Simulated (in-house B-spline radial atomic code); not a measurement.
**Fr⁶⁰⁺: excited configurations**

How much energy does it take to promote electrons of Fr⁶⁰⁺ to other shells? Each configuration is solved by itself and compared with the reference.

Program: in-house B-spline radial atomic code version 1. Level of theory: Dirac-Hartree-Fock, average of configuration, Fermi nucleus, basis-set limit. These are calculated values, not measurements, unless marked.

### Step 1. Starting point

| Item | Value |
| --- | --- |
| element | francium (Z = 87) |
| charge | +60 |
| electrons | 27 |
| configuration | [Ar] 3d9 |
| Hamiltonian | Dirac-Coulomb |
| nucleus | Fermi, rms radius 5.695 fm |

Outer shells as boxes (Hund's rule):

[Ar] 3d9
```
[Ar] core
3d [↑↓][↑↓][↑↓][↑↓][↑ ]
```

The boxes draw the filling by Hund's rule, which heavy ions in jj coupling don't follow; these runs average over all states of the configuration.

The run's settings:

```ini
Z = 87
electrons = 27.0
configuration = [Ar] 3d9
hamiltonian = dirac
method = hf
spin_polarised = False
nucleus = fermi
rms_radius = 5.6951
mass_number = 223
atomic_mass = 223.019734241
speed_of_light = 137.035999084
```

From the earlier run of the reference: total energy -21147.547907 hartree. Levels, eight at most:

| orbital | occupation | energy (eV) | <r> (bohr) |
| --- | --- | --- | --- |
| 2s1/2 | 2 | -22502.9 | 0.06126 |
| 2p1/2 | 2 | -21790.8 | 0.05000 |
| 2p3/2 | 4 | -18857.5 | 0.05943 |
| 3s1/2 | 2 | -8172.21 | 0.1558 |
| 3p1/2 | 2 | -7862.11 | 0.1466 |
| 3p3/2 | 4 | -7149.33 | 0.1619 |
| 3d3/2 | 3.6 | -6684.27 | 0.1396 |
| 3d5/2 | 5.4 | -6534.02 | 0.1443 |

### Step 2. Run with [Ar] 3d8 4f1

Changes to the settings of step 1:

```diff
@@ -2,3 +2,3 @@
 electrons = 27.0
-configuration = [Ar] 3d9
+configuration = [Ar] 3d8 4f1
 hamiltonian = dirac
```

Main fields of the result record, rounded:

```text
{
  "status": "converged",
  "scf [iteration, energy, orbital gradient]": [
    [1, -20935.4390475, 9.72],
    [2, -21024.92023, 0.85],
    [3, -21025.7441955, 0.38],
    [4, -21025.9092461, 0.17],
    [5, -21025.9499766, 0.0186],
    [6, -21025.9504475, 4.56e-05],
    [7, -21025.9504475, 1.04e-06],
    [8, -21025.9504475, 1.74e-08]
  ],
  "energy [hartree]": {"total": -21025.9504475, "kinetic": 25496.2423849, "nuclear": -49401.9968343, "coulomb": 3150.73095915, "exact_exchange": -270.926957212},
  "breit [hartree]": {"gaunt": 31.2008, "retardation": -3.14718, "frequency_dependence": -0.7338577},
  "qed [hartree]": {"self_energy": 26.443, "uehling": -6.090154, "wichmann_kroll": 0.3031552},
  "recoil [hartree]": 0.0327568,
  "total_with_corrections [hartree]": -20977.9419294,
  "orbitals [hartree, bohr; first row names the columns]": [
    ["name", "occ", "eps", "<r>"],
    ["1s1/2", 2.0, -3886.2763, 0.014799],
    ["2s1/2", 2.0, -830.28074, 0.061228],
    ["2p1/2", 2.0, -804.20753, 0.049971],
    ["2p3/2", 4.0, -696.30465, 0.059377],
    ["3s1/2", 2.0, -302.06057, 0.15537],
    ["3p1/2", 2.0, -290.74863, 0.14609],
    ["3p3/2", 4.0, -264.35856, 0.16138],
    ["3d3/2", 3.2, -247.81829, 0.13896],
    ["3d5/2", 4.8, -242.23417, 0.1436],
    ["4f5/2", 0.42857, -120.95689, 0.2755],
    ["4f7/2", 0.57143, -120.33851, 0.27803]
  ],
  "sum_r [bohr^k]": {"-1": 567.9326, "1": 3.148854, "2": 0.5314425},
  "energy_minus_base [hartree]": 121.59746,
  "energy_minus_base_with_corrections [hartree]": 121.378748
}
```

Run time: 0.78 s. Hardware: 1 thread, shared host.

energy_minus_base is the energy less that of the reference run.

### Step 3. [Ar] 3d8 6f1

Changes to the settings of step 2:

```diff
@@ -2,3 +2,3 @@
 electrons = 27.0
-configuration = [Ar] 3d8 4f1
+configuration = [Ar] 3d8 6f1
 hamiltonian = dirac
```

Results of the run:

```text
{
  "status": "converged",
  "scf [iteration, energy, orbital gradient]": [
    [1, -20867.4149416, 9.72],
    [2, -20957.5534103, 0.842],
    [3, -20958.3178427, 0.378],
    [4, -20958.4727054, 0.171],
    [5, -20958.5114821, 0.0182],
    [6, -20958.5118919, 6.17e-05],
    [7, -20958.5118919, 8.36e-07]
  ],
  "energy [hartree]": {"total": -20958.5118919, "kinetic": 25428.8814689, "nuclear": -49211.5064114, "coulomb": 3094.04379809, "exact_exchange": -269.930747537},
  "breit [hartree]": {"gaunt": 31.17124, "retardation": -3.139469, "frequency_dependence": -0.7341586},
  "qed [hartree]": {"self_energy": 26.44511, "uehling": -6.090483, "wichmann_kroll": 0.3031717},
  "recoil [hartree]": 0.03276557,
  "total_with_corrections [hartree]": -20910.5237205,
  "orbitals [hartree, bohr; first row names the columns]": [
    ["name", "occ", "eps", "<r>"],
    ["1s1/2", 2.0, -3888.4757, 0.014799],
    ["2s1/2", 2.0, -832.5043, 0.061228],
    ["2p1/2", 2.0, -806.42639, 0.049971],
    ["2p3/2", 4.0, -698.52725, 0.059377],
    ["3s1/2", 2.0, -304.15708, 0.15525],
    ["3p1/2", 2.0, -292.86004, 0.14597],
    ["3p3/2", 4.0, -266.42169, 0.16121],
    ["3d3/2", 3.2, -249.93146, 0.1388],
    ["3d5/2", 4.8, -244.33725, 0.14342],
    ["6f5/2", 0.42857, -53.271336, 0.7584],
    ["6f7/2", 0.57143, -53.070525, 0.76194]
  ],
  "sum_r [bohr^k]": {"-1": 565.743, "1": 3.629757, "2": 1.101316},
  "energy_minus_base [hartree]": 189.036015,
  "energy_minus_base_with_corrections [hartree]": 188.796957
}
```

Run time: 0.73 s. Hardware: 1 thread, shared host.

### Step 4. Configuration [Ne] 3s2 3p5 3d9 6f1

Changes to the settings of step 3:

```diff
@@ -2,3 +2,3 @@
 electrons = 27.0
-configuration = [Ar] 3d8 6f1
+configuration = [Ne] 3s2 3p5 3d9 6f1
 hamiltonian = dirac
```

Results of the run:

```text
{
  "status": "converged",
  "scf [iteration, energy, orbital gradient]": [
    [1, -20834.6907538, 12.0],
    [2, -20928.2564032, 1.03],
    [3, -20929.1172494, 0.46],
    [4, -20929.2900876, 0.206],
    [5, -20929.3328126, 0.0241],
    [6, -20929.3333047, 0.000102],
    [7, -20929.3333047, 1.12e-06],
    [8, -20929.3333047, 2.5e-08]
  ],
  "energy [hartree]": {"total": -20929.3333047, "kinetic": 25367.0135683, "nuclear": -49127.7000246, "coulomb": 3099.65867037, "exact_exchange": -268.305518859},
  "breit [hartree]": {"gaunt": 30.91311, "retardation": -3.104241, "frequency_dependence": -0.7143093},
  "qed [hartree]": {"self_energy": 26.39056, "uehling": -6.08582, "wichmann_kroll": 0.3028724},
  "recoil [hartree]": 0.03267997,
  "total_with_corrections [hartree]": -20881.5984512,
  "orbitals [hartree, bohr; first row names the columns]": [
    ["name", "occ", "eps", "<r>"],
    ["1s1/2", 2.0, -3889.0532, 0.014797],
    ["2s1/2", 2.0, -832.14661, 0.061219],
    ["2p1/2", 2.0, -806.14855, 0.05],
    ["2p3/2", 4.0, -698.16174, 0.059426],
    ["3s1/2", 2.0, -303.58425, 0.15535],
    ["3p1/2", 1.6667, -292.6926, 0.14599],
    ["3p3/2", 3.3333, -266.31734, 0.16122],
    ["3d3/2", 3.6, -249.42886, 0.13893],
    ["3d5/2", 5.4, -243.85841, 0.14355],
    ["6f5/2", 0.42857, -53.257338, 0.75864],
    ["6f7/2", 0.57143, -53.057553, 0.76215]
  ],
  "sum_r [bohr^k]": {"-1": 564.7797, "1": 3.617108, "2": 1.097178},
  "energy_minus_base [hartree]": 218.214602,
  "energy_minus_base_with_corrections [hartree]": 217.722226
}
```

Run time: 0.84 s. Hardware: 1 thread, shared host.

### Step 5. Configuration [Ar] 3d8 7p1

Changes to the settings of step 4:

```diff
@@ -2,3 +2,3 @@
 electrons = 27.0
-configuration = [Ne] 3s2 3p5 3d9 6f1
+configuration = [Ar] 3d8 7p1
 hamiltonian = dirac
```

Results of the run:

```text
{
  "status": "converged",
  "scf [iteration, energy, orbital gradient]": [
    [1, -20856.3436587, 9.72],
    [2, -20946.3997087, 0.884],
    [3, -20947.1921851, 0.397],
    [4, -20947.3520692, 0.179],
    [5, -20947.3918636, 0.0185],
    [6, -20947.3923016, 6.15e-05],
    [7, -20947.3923016, 8.67e-07]
  ],
  "energy [hartree]": {"total": -20947.3923016, "kinetic": 25419.9288418, "nuclear": -49179.3468797, "coulomb": 3081.85822527, "exact_exchange": -269.832488976},
  "breit [hartree]": {"gaunt": 31.19374, "retardation": -3.142487, "frequency_dependence": -0.7354613},
  "qed [hartree]": {"self_energy": 26.4486, "uehling": -6.090748, "wichmann_kroll": 0.3031889},
  "recoil [hartree]": 0.03273087,
  "total_with_corrections [hartree]": -20899.3827367,
  "orbitals [hartree, bohr; first row names the columns]": [
    ["name", "occ", "eps", "<r>"],
    ["1s1/2", 2.0, -3888.868, 0.014799],
    ["2s1/2", 2.0, -832.96959, 0.06123],
    ["2p1/2", 2.0, -806.88021, 0.049973],
    ["2p3/2", 4.0, -698.9922, 0.059379],
    ["3s1/2", 2.0, -304.63219, 0.15524],
    ["3p1/2", 2.0, -293.33817, 0.14595],
    ["3p3/2", 4.0, -266.89372, 0.16119],
    ["3d3/2", 3.2, -250.40815, 0.13878],
    ["3d5/2", 4.8, -244.81327, 0.1434],
    ["7p1/2", 0.33333, -43.038912, 1.047],
    ["7p3/2", 0.66667, -41.53567, 1.0855]
  ],
  "sum_r [bohr^k]": {"-1": 565.3734, "1": 3.941736, "2": 1.732295},
  "energy_minus_base [hartree]": 200.155605,
  "energy_minus_base_with_corrections [hartree]": 199.93794
}
```

Wall time 0.59 s (1 thread, shared host).

### Step 6. Run with [Ne] 3s2 3p5 3d9 4p1

Changes to the settings of step 5:

```diff
@@ -2,3 +2,3 @@
 electrons = 27.0
-configuration = [Ar] 3d8 7p1
+configuration = [Ne] 3s2 3p5 3d9 4p1
 hamiltonian = dirac
```

Results of the run:

```text
{
  "status": "converged",
  "scf [iteration, energy, orbital gradient]": [
    [1, -20922.6654444, 12.1],
    [2, -21014.8918196, 1.16],
    [3, -21015.833066, 0.515],
    [4, -21016.0195866, 0.229],
    [5, -21016.0648621, 0.0258],
    [6, -21016.0654454, 9.24e-05],
    [7, -21016.0654454, 1.38e-06],
    [8, -21016.0654454, 2.58e-08]
  ],
  "energy [hartree]": {"total": -21016.0654454, "kinetic": 25467.5579026, "nuclear": -49366.5803289, "coulomb": 3152.20052667, "exact_exchange": -269.2435459},
  "breit [hartree]": {"gaunt": 31.09962, "retardation": -3.133906, "frequency_dependence": -0.721505},
  "qed [hartree]": {"self_energy": 26.40812, "uehling": -6.086792, "wichmann_kroll": 0.3029455},
  "recoil [hartree]": 0.03270503,
  "total_with_corrections [hartree]": -20968.164254,
  "orbitals [hartree, bohr; first row names the columns]": [
    ["name", "occ", "eps", "<r>"],
    ["1s1/2", 2.0, -3886.4274, 0.014798],
    ["2s1/2", 2.0, -829.94997, 0.061234],
    ["2p1/2", 2.0, -803.88552, 0.050012],
    ["2p3/2", 4.0, -695.96716, 0.059442],
    ["3s1/2", 2.0, -301.82094, 0.15546],
    ["3p1/2", 1.6667, -290.91689, 0.14609],
    ["3p3/2", 3.3333, -264.58932, 0.16135],
    ["3d3/2", 3.6, -247.59516, 0.13909],
    ["3d5/2", 5.4, -242.04092, 0.14372],
    ["4p1/2", 0.33333, -146.0427, 0.29867],
    ["4p3/2", 0.66667, -136.80272, 0.32012]
  ],
  "sum_r [bohr^k]": {"-1": 567.5255, "1": 3.171884, "2": 0.5521105},
  "energy_minus_base [hartree]": 131.482462,
  "energy_minus_base_with_corrections [hartree]": 131.156423
}
```

Wall time 0.73 s (1 thread, shared host).

Radial density 4πr²n(r) and radial functions P(r) = rR(r):

| r (bohr) | 4πr²n | 3p3/2 | 3d5/2 | 4p3/2 |
| --- | --- | --- | --- | --- |
| 0.00117 | 20.97 | 0.0135 | 0.0001 | 0.0083 |
| 0.00168 | 33.65 | 0.0262 | 0.0002 | 0.0161 |
| 0.00241 | 51.81 | 0.0504 | 0.0006 | 0.0309 |
| 0.00346 | 75.53 | 0.0955 | 0.0017 | 0.0586 |
| 0.00496 | 101.7 | 0.1768 | 0.0047 | 0.1084 |
| 0.00712 | 123.0 | 0.3186 | 0.0127 | 0.1951 |
| 0.0102 | 129.6 | 0.5482 | 0.0335 | 0.3348 |
| 0.0147 | 119.5 | 0.8916 | 0.0864 | 0.5417 |
| 0.0210 | 112.0 | 1.3017 | 0.2068 | 0.7827 |
| 0.0302 | 131.7 | 1.6356 | 0.4681 | 0.9592 |
| 0.0434 | 157.9 | 1.5363 | 0.9550 | 0.8374 |
| 0.0622 | 138.9 | 0.6104 | 1.6837 | 0.1819 |
| 0.0893 | 114.4 | -1.0983 | 2.4493 | -0.8633 |
| 0.128 | 126.3 | -2.5552 | 2.7200 | -1.3251 |
| 0.184 | 80.09 | -2.4878 | 2.0751 | -0.1326 |
| 0.264 | 19.37 | -1.1972 | 0.9351 | 1.7588 |
| 0.379 | 3.970 | -0.2427 | 0.1976 | 1.8826 |
| 0.544 | 0.3490 | -0.0152 | 0.0141 | 0.6348 |
| 0.781 | 0.002618 | -0.0002 | 0.0002 | 0.0573 |
| 1.12 | 5.997e-07 | 0.0000 | 0.0000 | 0.0009 |

On the record's full grid the radial density has clear maxima near r = 0.010, 0.043, 0.13 bohr.

X-ray form factor of the spherical density:

| sinθ/λ (1/Å) | f (electrons) |
| --- | --- |
| 0 | 27.000 |
| 0.1 | 26.959 |
| 0.2 | 26.838 |
| 0.3 | 26.638 |
| 0.4 | 26.363 |
| 0.6 | 25.605 |
| 0.8 | 24.607 |
| 1 | 23.425 |
| 1.4 | 20.727 |
| 1.8 | 17.901 |
| 2.5 | 13.400 |
| 4 | 7.413 |
| 6 | 4.802 |

### Step 7. The excitation energies

| net move | configuration | energy above the reference (eV) | with Breit, QED, recoil (eV) | largest <r> (bohr) |
| --- | --- | --- | --- | --- |
| 3d → 4f | [Ar] 3d8 4f1 | 3308.84 | 3302.88 | 0.278 |
| 3p → 4p | [Ne] 3s2 3p5 3d9 4p1 | 3577.82 | 3568.95 | 0.320 |
| 3d → 6f | [Ar] 3d8 6f1 | 5143.93 | 5137.43 | 0.762 |
| 3d → 7p | [Ar] 3d8 7p1 | 5446.51 | 5440.59 | 1.09 |
| 3p → 6f | [Ne] 3s2 3p5 3d9 6f1 | 5937.92 | 5924.52 | 0.762 |

Quantum defects of the promoted electron, δ = n − ζ/√(−2ε) with ζ = 61 and ε its orbital energy in hartree:

| promotion | δ |
| --- | --- |
| 3d → 4f | 0.072 |
| 3p → 4p | 0.353 |
| 3d → 6f | 0.084 |
| 3d → 7p | 0.347 |
| 3p → 6f | 0.083 |

At the bottom stands 3d → 4f (3308.84 eV), at the top 3p → 6f (5937.92 eV). Of those tabulated, the defect is largest for 4p (0.35) and least for 4f (0.07); at this charge much of the defect is relativistic. Two partly filled shells share a symmetry and can mix in the average, which may lower the energy, for: 3p → 4p. These are averages over configurations, without correlation, not spectroscopic levels.
